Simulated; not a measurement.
# Sb: a trial structure relaxed, part 2 of 2

The task: take a trial cell of Sb to zero force and stress, then test the end with a random kick.

DFT PBE, scalar-relativistic, plane waves, PAW.

## 6. Random kick, then relaxation

Atoms are moved at random (σ = 0.15 Å a coordinate) and the cell is strained at random (σ = 1.5 % a component).

File input.yaml:

```yaml
crystal:
  lattice:
    - [3.2043002597, -3.1179283367, 3.0290255403]
    - [3.1916361064, 3.0508542667, -3.083435457]
    - [-0.1214839867, 6.4587620033, 6.4024403971]
  atoms:
    - { symbol: Sb, position: [0.7757729583, 0.7741524368, 0.241124743] }
    - { symbol: Sb, position: [0.2446532345, 0.2624598188, 0.7286110175] }
    - { symbol: Sb, position: [0.5227240563, 0.9916043768, 0.0225364178] }
    - { symbol: Sb, position: [0.9990187433, 0.5139648193, 0.5024294566] }
    - { symbol: Sb, position: [0.490840219, 0.9719648609, 0.5008592417] }
    - { symbol: Sb, position: [0.9854960662, 0.5166353497, 1.0003740165] }
    - { symbol: Sb, position: [0.2104170686, 0.2316815446, 0.2500959305] }
    - { symbol: Sb, position: [0.7710776539, 0.7375367931, 0.7539691764] }
basis:
  ecutwfc: 420
kpoints:
  mp_grid: { grid: [4, 4, 2] }
hamiltonian:
  xc: pbe
scf:
  occupations: { method: gaussian, width: 0.1 }
output:
  forces: true
  stress: true
  eigenvalues: true
relax:
  adjacent_minimum: "off"
  f_tol: 0.015
  max_steps: 120
  cell: { stress_tol: 0.15 }
```

Run with:

```bash
$ dft run input.yaml --threads 1 --pin off --max-ram 2048MiB --backend cpu --events-out ev --progress --plain --runs-dir out
```

Output:

```text
Warning: RAYON_NUM_THREADS=1 ignored (pool sized by the plan → 1); use --threads N
Engine: dft, aarch64-unknown-linux-gnu
Pseudopotentials: kind: paw
Pseudopotential: Sb, paw, valence charge 15, recommended cutoff 420 eV (normal), Sb.paw
Functional definition: PBE
  parameter kappa = 0.804
  parameter beta = 0.06672455060314922
  exchange = pbe_x(kappa = kappa, mu = beta*pi^2/3)
  correlation = pbe_c(beta = beta)
Crystal: 8 atoms, lattice volume = 252.511 Å³
Basis set: ecut = 420 eV, 4919 PW (Γ), exchange–correlation on 80×72×128 points (8 copies of the dense FFT grid, shifted against one another)
Bands: 72, of which v1, the nominal top of the filled ones, is band 60 counted from 1 (59 counted from 0)
Symmetry: 1 space group operations
Space group: P1 (ITA 1), of the structure as read, at distance tolerance 6.3e-5 Å
k-points: 20 of 32 (time reversal used)
Non-local potential: Sb, projectors of the file, l = 0: 2, l = 1: 2, l = 2: 2, l = 3: 2
PAW form: soft (Blöchl's): semilocal exchange-correlation on the pseudo side does not see the compensation charge
PAW one-centre angular grid: Sb, 590 points (default); XC on 64 Gauss nodes
Initial density: superposition of atomic densities (neutral atoms: chi_scale 0, normalization atom), corrected by the library's trained network
Initial wavefunctions: pseudopotential atomic-orbital guess
Functional: x = pbe(κ = 0.804, μ = 0.2195149727645171), c = pbe(β = 0.06672455060314922)
SCF iter   1: F=—  HF=-51875.084867 eV  |F-HF|=—  |Δ(HF+E_count)|=         —  Δρ=1.67e-3  dr2=1.29e-2  ethr=1.77e-3  ⟨swp⟩=7.2  Hψ=5622  notcnv=0  defer=9
preconditioner: auto → Kerker (q_TF=auto, 2.410 Å⁻¹)  [metal: Δε(μ)=0.057 eV  Ē_g=7.648 eV  σ=0.100 eV  W_gap=0.31  n_scr=52 (ndim 8)  ℏωp=14.8 eV  f_vac=0.006  D(μ)=4.55/eV (n_scr^D=22)]
SCF iter   2: F=—  HF=-51875.078302 eV  |F-HF|=—  |Δ(HF+E_count)|=   6.56e-3  Δρ=1.04e-3  dr2=5.49e-3  ethr=1.07e-5  ⟨swp⟩=3.0  Hψ=2990  notcnv=0  defer=10
SCF iter   3: F=—  HF=-51875.077499 eV  |F-HF|=—  |Δ(HF+E_count)|=   8.03e-4  Δρ=4.46e-4  dr2=5.79e-4  ethr=4.57e-6  ⟨swp⟩=3.0  Hψ=2627  notcnv=0  defer=10
SCF iter   4: F=—  HF=-51875.077281 eV  |F-HF|=—  |Δ(HF+E_count)|=   2.18e-4  Δρ=1.97e-4  dr2=1.19e-4  ethr=4.82e-7  ⟨swp⟩=3.0  Hψ=2626  notcnv=0  defer=10
SCF iter   5: F=—  HF=-51875.077266 eV  |F-HF|=—  |Δ(HF+E_count)|=   1.54e-5  Δρ=6.13e-5  dr2=1.25e-5  ethr=9.90e-8  ⟨swp⟩=2.0  Hψ=2565  notcnv=0  defer=10
SCF iter   6: F=—  HF=-51875.077307 eV  |F-HF|=—  |Δ(HF+E_count)|=   4.16e-5  Δρ=2.07e-5  dr2=1.43e-6  ethr=1.04e-8  ⟨swp⟩=2.0  Hψ=1765  notcnv=0  defer=10
SCF iter   7: F=—  HF=-51875.077307 eV  |F-HF|=—  |Δ(HF+E_count)|=   1.61e-9  Δρ=4.09e-6  dr2=1.02e-7  ethr=1.19e-9  ⟨swp⟩=2.6  Hψ=2506  notcnv=0  defer=10
SCF iter   8: F=-51875.077307 eV  HF=-51875.077307 eV  |F-HF|=9.28e-9  |Δ(HF+E_count)|=   2.25e-8  Δρ=1.56e-6  dr2=1.74e-8  ethr=8.33e-11  ⟨swp⟩=10.0  Hψ=5847  notcnv=0
SCF 1 converged in 8 iterations: F = -51875.077307 eV  dr2 = 1.74e-8
relax step   1: F+E_penalty+E_count = -51875.07730708 eV  Δ(F+E_penalty+E_count) = +0.000e0 eV  max|allowed force component| = 8.359e-1 eV/Å  Δτ_max = 0.0000 Å  P = -0.606 GPa  Ω = 252.511 Å³  (8 SCF iters, dr2 threshold 1.00e-7 eV, accepted)
Crystal: 8 atoms, lattice volume = 246.028 Å³
Basis set: ecut = 420 eV, 4799 PW (Γ), exchange–correlation on 80×72×128 points (8 copies of the dense FFT grid, shifted against one another)
Initial density: handed on by an earlier stage of this run
Initial wavefunctions: those handed on with the density
iter 1 solved again at ethr=2.37e-5 eV; its pass at ethr=3.10e-3 eV (dr2=2.85e-2 eV) is discarded
SCF iter   1: F=—  HF=-51875.386194 eV  |F-HF|=—  |Δ(HF+E_count)|=         —  Δρ=4.08e-3  dr2=2.86e-2  ethr=2.37e-5  ⟨swp⟩=2.1  Hψ=7196  notcnv=0
preconditioner: auto → Kerker (q_TF=auto, 2.421 Å⁻¹)  [metal: Δε(μ)=0.028 eV  Ē_g=7.751 eV  σ=0.100 eV  W_gap=0.16  n_scr=50 (ndim 8)  ℏωp=15.0 eV  f_vac=0.003  D(μ)=5.34/eV (n_scr^D=30)]
SCF iter   2: F=—  HF=-51875.386946 eV  |F-HF|=—  |Δ(HF+E_count)|=   7.52e-4  Δρ=2.52e-3  dr2=1.29e-2  ethr=2.37e-5  ⟨swp⟩=1.0  Hψ=1440  notcnv=0
SCF iter   3: F=—  HF=-51875.387659 eV  |F-HF|=—  |Δ(HF+E_count)|=   7.12e-4  Δρ=2.91e-4  dr2=4.54e-4  ethr=1.08e-5  ⟨swp⟩=2.0  Hψ=1634  notcnv=0
SCF iter   4: F=—  HF=-51875.387781 eV  |F-HF|=—  |Δ(HF+E_count)|=   1.22e-4  Δρ=1.15e-4  dr2=9.75e-5  ethr=3.79e-7  ⟨swp⟩=2.0  Hψ=1832  notcnv=0
SCF iter   5: F=—  HF=-51875.387792 eV  |F-HF|=—  |Δ(HF+E_count)|=   1.10e-5  Δρ=3.57e-5  dr2=9.63e-6  ethr=8.12e-8  ⟨swp⟩=2.0  Hψ=1679  notcnv=0
SCF iter   6: F=—  HF=-51875.387793 eV  |F-HF|=—  |Δ(HF+E_count)|=   1.05e-6  Δρ=1.24e-5  dr2=1.22e-6  ethr=8.03e-9  ⟨swp⟩=2.0  Hψ=1800  notcnv=0
SCF iter   7: F=-51875.387793 eV  HF=-51875.387793 eV  |F-HF|=3.24e-8  |Δ(HF+E_count)|=   1.80e-7  Δρ=4.54e-6  dr2=1.21e-7  ethr=6.67e-10  ⟨swp⟩=6.8  Hψ=5604  notcnv=0
SCF 2 converged in 7 iterations: F = -51875.387793 eV  dr2 = 1.21e-7
relax step   2: F+E_penalty+E_count = -51875.38779311 eV  Δ(F+E_penalty+E_count) = -3.105e-1 eV  max|allowed force component| = 3.529e-1 eV/Å  Δτ_max = 0.1955 Å  P = -0.382 GPa  Ω = 246.028 Å³  energy of the carried Pulay correction = +1.282e-3 eV  (7 SCF iters, dr2 threshold 8.00e-7 eV, accepted)
Crystal: 8 atoms, lattice volume = 242.066 Å³
Basis set: ecut = 420 eV, 4715 PW (Γ), exchange–correlation on 80×72×128 points (8 copies of the dense FFT grid, shifted against one another)
iter 1 solved again at ethr=4.38e-5 eV; its pass at ethr=3.10e-3 eV (dr2=5.26e-2 eV) is discarded
SCF iter   1: F=—  HF=-51875.477643 eV  |F-HF|=—  |Δ(HF+E_count)|=         —  Δρ=5.17e-3  dr2=5.38e-2  ethr=4.38e-5  ⟨swp⟩=2.0  Hψ=7103  notcnv=0
preconditioner: auto → Kerker (q_TF=auto, 2.427 Å⁻¹)  [metal: Δε(μ)=0.051 eV  Ē_g=7.820 eV  σ=0.100 eV  W_gap=0.28  n_scr=46 (ndim 8)  ℏωp=15.1 eV  f_vac=0.002  D(μ)=5.49/eV (n_scr^D=34)]
SCF iter   2: F=—  HF=-51875.478560 eV  |F-HF|=—  |Δ(HF+E_count)|=   9.16e-4  Δρ=3.29e-3  dr2=2.51e-2  ethr=4.38e-5  ⟨swp⟩=1.0  Hψ=1440  notcnv=0
SCF iter   3: F=—  HF=-51875.479090 eV  |F-HF|=—  |Δ(HF+E_count)|=   5.31e-4  Δρ=3.90e-4  dr2=8.63e-4  ethr=2.09e-5  ⟨swp⟩=1.2  Hψ=1449  notcnv=0
SCF iter   4: F=—  HF=-51875.479095 eV  |F-HF|=—  |Δ(HF+E_count)|=   5.01e-6  Δρ=1.15e-4  dr2=7.05e-5  ethr=7.19e-7  ⟨swp⟩=2.0  Hψ=1774  notcnv=0
SCF iter   5: F=—  HF=-51875.479152 eV  |F-HF|=—  |Δ(HF+E_count)|=   5.69e-5  Δρ=4.47e-5  dr2=1.54e-5  ethr=5.87e-8  ⟨swp⟩=2.1  Hψ=1921  notcnv=0
SCF iter   6: F=—  HF=-51875.479155 eV  |F-HF|=—  |Δ(HF+E_count)|=   2.20e-6  Δρ=1.29e-5  dr2=1.36e-6  ethr=1.28e-8  ⟨swp⟩=2.0  Hψ=1682  notcnv=0
SCF iter   7: F=-51875.479155 eV  HF=-51875.479155 eV  |F-HF|=5.68e-8  |Δ(HF+E_count)|=   2.00e-7  Δρ=5.07e-6  dr2=1.90e-7  ethr=6.67e-10  ⟨swp⟩=7.8  Hψ=5766  notcnv=0
SCF 3 converged in 7 iterations: F = -51875.479155 eV  dr2 = 1.90e-7
relax step   3: F+E_penalty+E_count = -51875.47915468 eV  Δ(F+E_penalty+E_count) = -9.136e-2 eV  max|allowed force component| = 1.607e-1 eV/Å  Δτ_max = 0.1776 Å  P = -0.083 GPa  Ω = 242.066 Å³  energy of the carried Pulay correction = +2.081e-3 eV  (7 SCF iters, dr2 threshold 8.00e-7 eV, accepted)
[... 11 lines left out ...]
relax step   4: F+E_penalty+E_count = -51875.47730582 eV  Δ(F+E_penalty+E_count) = +1.849e-3 eV  max|allowed force component| = 1.259e-1 eV/Å  Δτ_max = 0.0813 Å  P = -0.392 GPa  Ω = 246.423 Å³  energy of the carried Pulay correction = +1.203e-3 eV  (6 SCF iters, dr2 threshold 8.00e-7 eV, rejected (line search))
[... 14 lines left out ...]
relax step   5: F+E_penalty+E_count = -51875.50770106 eV  Δ(F+E_penalty+E_count) = -2.855e-2 eV  max|allowed force component| = 5.750e-2 eV/Å  Δτ_max = 0.0400 Å  P = -0.042 GPa  Ω = 241.975 Å³  energy of the carried Pulay correction = +2.100e-3 eV  (9 SCF iters, accepted)
[... 10 lines left out ...]
relax step   6: F+E_penalty+E_count = -51875.50944859 eV  Δ(F+E_penalty+E_count) = -1.748e-3 eV  max|allowed force component| = 7.365e-2 eV/Å  Δτ_max = 0.0375 Å  P = +0.113 GPa  Ω = 241.804 Å³  energy of the carried Pulay correction = +2.135e-3 eV  (6 SCF iters, dr2 threshold 2.07e-7 eV, accepted)
[... 10 lines left out ...]
relax step   7: F+E_penalty+E_count = -51875.51032403 eV  Δ(F+E_penalty+E_count) = -8.754e-4 eV  max|allowed force component| = 4.319e-2 eV/Å  Δτ_max = 0.0312 Å  P = -0.002 GPa  Ω = 243.160 Å³  energy of the carried Pulay correction = +1.859e-3 eV  (5 SCF iters, dr2 threshold 3.39e-7 eV, accepted)
[... 9 lines left out ...]
relax step   8: F+E_penalty+E_count = -51875.51202555 eV  Δ(F+E_penalty+E_count) = -1.702e-3 eV  max|allowed force component| = 9.925e-3 eV/Å  Δτ_max = 0.0160 Å  P = -0.067 GPa  Ω = 242.699 Å³  energy of the carried Pulay correction = +1.953e-3 eV  (5 SCF iters, dr2 threshold 1.21e-7 eV, accepted)
Crystal: 8 atoms, lattice volume = 242.294 Å³
Basis set: ecut = 420 eV, 4711 PW (Γ), exchange–correlation on 80×72×128 points (8 copies of the dense FFT grid, shifted against one another)
iter 1 solved again at ethr=2.99e-8 eV; its pass at ethr=3.10e-3 eV (dr2=3.59e-5 eV) is discarded
SCF iter   1: F=—  HF=-51875.512165 eV  |F-HF|=—  |Δ(HF+E_count)|=         —  Δρ=8.18e-5  dr2=1.25e-5  ethr=2.99e-8  ⟨swp⟩=3.0  Hψ=6413  notcnv=0
preconditioner: auto → Kerker (q_TF=auto, 2.427 Å⁻¹)  [metal: Δε(μ)=0.107 eV  Ē_g=7.827 eV  σ=0.100 eV  W_gap=0.46  n_scr=46 (ndim 8)  ℏωp=15.1 eV  f_vac=0.003  D(μ)=3.29/eV (n_scr^D=18)]
SCF iter   2: F=—  HF=-51875.512176 eV  |F-HF|=—  |Δ(HF+E_count)|=   1.12e-5  Δρ=5.21e-5  dr2=6.15e-6  ethr=1.05e-8  ⟨swp⟩=1.0  Hψ=1440  notcnv=0
SCF iter   3: F=—  HF=-51875.512214 eV  |F-HF|=—  |Δ(HF+E_count)|=   3.77e-5  Δρ=7.78e-6  dr2=2.87e-7  ethr=5.12e-9  ⟨swp⟩=1.0  Hψ=1440  notcnv=0
SCF iter   4: F=—  HF=-51875.512214 eV  |F-HF|=—  |Δ(HF+E_count)|=   7.53e-8  Δρ=3.37e-6  dr2=4.45e-8  ethr=2.39e-10  ⟨swp⟩=2.0  Hψ=1840  notcnv=0
SCF iter   5: F=—  HF=-51875.512214 eV  |F-HF|=—  |Δ(HF+E_count)|=   2.12e-8  Δρ=9.03e-7  dr2=3.69e-9  ethr=3.71e-11  ⟨swp⟩=3.0  Hψ=2710  notcnv=0
SCF iter   6: F=-51875.512214 eV  HF=-51875.512214 eV  |F-HF|=8.73e-11  |Δ(HF+E_count)|=   2.53e-9  Δρ=2.38e-7  dr2=3.45e-10  ethr=1.00e-12  ⟨swp⟩=7.0  Hψ=5357  notcnv=0
SCF 9 converged in 6 iterations: F = -51875.512214 eV  dr2 = 3.45e-10
relax step   9: F+E_penalty+E_count = -51875.51221366 eV  Δ(F+E_penalty+E_count) = -1.881e-4 eV  max|allowed force component| = 5.010e-3 eV/Å  Δτ_max = 0.0035 Å  P = +0.031 GPa  Ω = 242.294 Å³  energy of the carried Pulay correction = +2.035e-3 eV  (6 SCF iters, accepted)
Basis set: ecut = 420 eV, 4711 PW (Γ), exchange–correlation on 72×72×120 points (8 copies of the dense FFT grid, shifted against one another)
Initial wavefunctions: pseudopotential atomic-orbital guess (no wavefunctions were taken with the density)
iter 1 solved again at ethr=5.13e-7 eV; its pass at ethr=3.10e-3 eV (dr2=6.15e-4 eV) is discarded
SCF iter   1: F=—  HF=-51875.510109 eV  |F-HF|=—  |Δ(HF+E_count)|=         —  Δρ=4.53e-5  dr2=5.81e-7  ethr=5.13e-7  ⟨swp⟩=3.0  Hψ=8559  notcnv=0
eigensolver tolerance schedule: the retry pair's looser diagonalisation over-reported the residual by 1057.17 of it (diagonalisation noise at 0.21 of the residual, at the tolerance the schedule requests for it); recorded, not acted on — ethr = c·dr2/N_el stays at c = 1.0e-1
SCF iter   2: F=—  HF=-51875.510121 eV  |F-HF|=—  |Δ(HF+E_count)|=   1.18e-5  Δρ=2.46e-5  dr2=1.74e-7  ethr=4.84e-10  ⟨swp⟩=2.6  Hψ=2776  notcnv=0
Step cancelled. What follows is not a result of the run: it is the report of the last solve that finished, which converged after 6 SCF iterations.
Free energy (F): -51875.512214 eV
Harris-Foulkes:  -51875.512214 eV  (|F-HF|=8.73e-11)
Internal energy: -51875.495758 eV  (E = F + TS)
E sigma→0 (E₀):  -51875.503986 eV
Entropy (-TS):   -0.016456 eV (-2.057 meV/atom)
Fermi energy:    9.791371 eV
--- Per-component energies (eV) ---
  E_band       = -1360.847762
  E_kinetic    = 1651.837453
  E_local      = -12695.693795  (includes V_loc(G=0)·N_el)
  E_nonlocal   = 2896.600048
  E_hartree    = 5754.102664
  E_xc         = -1106.177391
  E_vxc        = -768.188155  (∫ρ·V_xc dr)
  E_paw        = -36601.803628  (= ΣΔE_a)
  E_vpaw       = -3953.608692  (= ΣTr[D̂ρ^β])
  E_aug_tail   = -0.000012  (compensation charges beyond the density's cutoff)
  E_ewald      = -11774.361096
  E_smearing   = -0.016456  (= −TS)
  E_closure    = 0.000000  (closes the sum)
  Σ components = -51875.512214   (vs F -51875.512214, Δ=0.00e0)
--- Forces (eV/Å), atoms counted from 1 ---
  atom   1  Sb    -0.00087870    -0.00185043     0.00070148
  atom   2  Sb    -0.00040072     0.00424944     0.00500984
  atom   3  Sb    -0.00109494    -0.00200719    -0.00065709
  atom   4  Sb    -0.00192722    -0.00037364    -0.00434636
  atom   5  Sb     0.00259325    -0.00100631     0.00010864
  atom   6  Sb     0.00067195     0.00081344     0.00017106
  atom   7  Sb     0.00183543    -0.00196454    -0.00322943
  atom   8  Sb    -0.00079890     0.00213921     0.00224189
  max |Σ_I F_I| component: 1.56e-7 eV/Å
--- Stress (GPa, compression-positive) ---
       -0.007240      -0.000707       0.004154
       -0.000707      -0.005847       0.001194
        0.004154       0.001194       0.007623
  P = ⅓ Tr σ = -0.0018 GPa (-0.018 kbar)
--- Band table (eV; the first three rows and the last of 20) ---
  k-point 0: bands = ["-19.4387", "-19.4338", "-19.3988", "-19.3986", "-19.3613", "-19.3612", "-19.3608", "-19.3589", "-19.3514", "-19.3511", "-19.3373", "-19.3329", "-19.3297", "-19.3290", "-19.3278", "-19.3192", "-19.3189", "-19.3118", "-19.3087", "-19.3086", "-19.3041", "-19.3024", "-19.3023", "-19.3017", "-19.3016", "-19.2983", "-19.2980", "-19.2928", "-19.2848", "-19.2847", "-19.2770", "-19.2770", "-19.2640", "-19.2617", "-19.2614", "-19.2349", "-19.2246", "-19.1943", "-19.1907", "-19.1906", "-2.5691", "-0.8530", "-0.8487", "1.4454", "1.7917", "2.2764", "2.3376", "2.3403", "5.8706", "5.9123", "6.1882", "6.2585", "6.2596", "6.2750", "6.2774", "6.4643", "8.4428", "8.4470", "8.9717", "8.9721", "10.1072", "10.5571", "11.1203", "11.2056", "11.9484", "12.0532", "12.0538", "12.9207", "12.9630", "12.9757", "14.5494", "14.5530"]
  k-point 1: bands = ["-19.4269", "-19.4264", "-19.4016", "-19.4010", "-19.3698", "-19.3694", "-19.3539", "-19.3539", "-19.3513", "-19.3512", "-19.3451", "-19.3446", "-19.3437", "-19.3433", "-19.3269", "-19.3267", "-19.3130", "-19.3130", "-19.3114", "-19.3114", "-19.3085", "-19.3081", "-19.2984", "-19.2981", "-19.2966", "-19.2963", "-19.2930", "-19.2927", "-19.2774", "-19.2771", "-19.2678", "-19.2676", "-19.2659", "-19.2656", "-19.2300", "-19.2299", "-19.2082", "-19.2081", "-19.2059", "-19.2057", "-2.1298", "-2.1270", "1.0163", "1.0178", "1.7804", "1.7827", "2.0728", "2.0741", "5.9552", "5.9568", "6.1252", "6.1264", "6.9446", "6.9474", "7.2446", "7.2454", "7.4919", "7.4927", "7.7632", "7.7638", "10.8796", "10.8817", "11.1603", "11.1609", "13.0579", "13.0583", "13.2194", "13.2201", "13.3514", "13.3534", "13.6962", "13.6965"]
  k-point 2: bands = ["-19.4243", "-19.4163", "-19.3905", "-19.3903", "-19.3595", "-19.3558", "-19.3528", "-19.3527", "-19.3491", "-19.3489", "-19.3467", "-19.3371", "-19.3335", "-19.3250", "-19.3212", "-19.3196", "-19.3123", "-19.3123", "-19.3075", "-19.3074", "-19.3036", "-19.3035", "-19.3032", "-19.3015", "-19.3014", "-19.3003", "-19.2917", "-19.2917", "-19.2873", "-19.2763", "-19.2763", "-19.2701", "-19.2698", "-19.2665", "-19.2626", "-19.2617", "-19.2319", "-19.2107", "-19.2107", "-19.2031", "-2.2418", "-0.5662", "-0.5621", "0.2254", "1.5825", "1.5855", "1.9087", "2.2614", "6.2065", "6.2085", "6.3312", "6.5294", "6.7628", "7.0622", "7.0656", "7.5153", "7.5182", "7.7824", "8.9449", "9.7238", "10.7858", "10.7887", "10.8894", "11.1370", "11.6687", "12.4093", "12.4744", "12.5176", "12.5221", "12.8575", "13.2147", "13.2163"]
  k-point 19: bands = ["-19.4186", "-19.4183", "-19.4159", "-19.4157", "-19.3941", "-19.3935", "-19.3513", "-19.3509", "-19.3479", "-19.3475", "-19.3392", "-19.3387", "-19.3179", "-19.3176", "-19.3148", "-19.3144", "-19.3137", "-19.3133", "-19.3039", "-19.3037", "-19.3035", "-19.3032", "-19.2985", "-19.2984", "-19.2971", "-19.2970", "-19.2880", "-19.2878", "-19.2738", "-19.2735", "-19.2690", "-19.2688", "-19.2640", "-19.2640", "-19.2597", "-19.2595", "-19.2252", "-19.2251", "-19.1994", "-19.1991", "-0.6586", "-0.6562", "-0.4295", "-0.4280", "0.2633", "0.2659", "3.5797", "3.5818", "4.7259", "4.7278", "5.4470", "5.4477", "5.6378", "5.6383", "7.4278", "7.4290", "8.8024", "8.8056", "9.3870", "9.3877", "12.2847", "12.2854", "12.4217", "12.4221", "12.9247", "12.9273", "13.5097", "13.5102", "14.4470", "14.4495", "14.6337", "14.6349"]
End of that report.
Error: SIGTERM received: cancelled by the caller after 2 completed SCF iterations
```

Wall time 8.9 min (1 thread of Arm Neoverse N1, shared host).

Time ran out before the run ended; nothing from it is used below.

## 7. Outcome

This closing draws on all 2 parts. Changes of volume or cell count from the first structure of part 1.

| quantity | value |
| --- | --- |
| symmetry at the end (tolerance 0.05 Å) | space group Pm-3m (No. 221) |
| conventional cell | a = 3.109 Å, b = 3.109 Å, c = 3.109 Å, α = 90.00°, β = 90.00°, γ = 90.00° |
| volume | 30.06 Å³/atom |
| energy over the standard state | +0.05 eV/atom |
| gap on the mesh | none (metal) |

**Reading.** The symmetry goes from space group I-43m (No. 217) to space group Pm-3m (No. 221) (read at 0.05 Å; 0.001 Å gives I-43m (No. 217)), and the volume per atom grows by 2.5 % from the first guess. It lies above the element's standard state, so it is metastable at best. No finished test with a distortion of lower symmetry is shown, so the end may be a saddle point. The runs treat Sb without spin-orbit coupling.
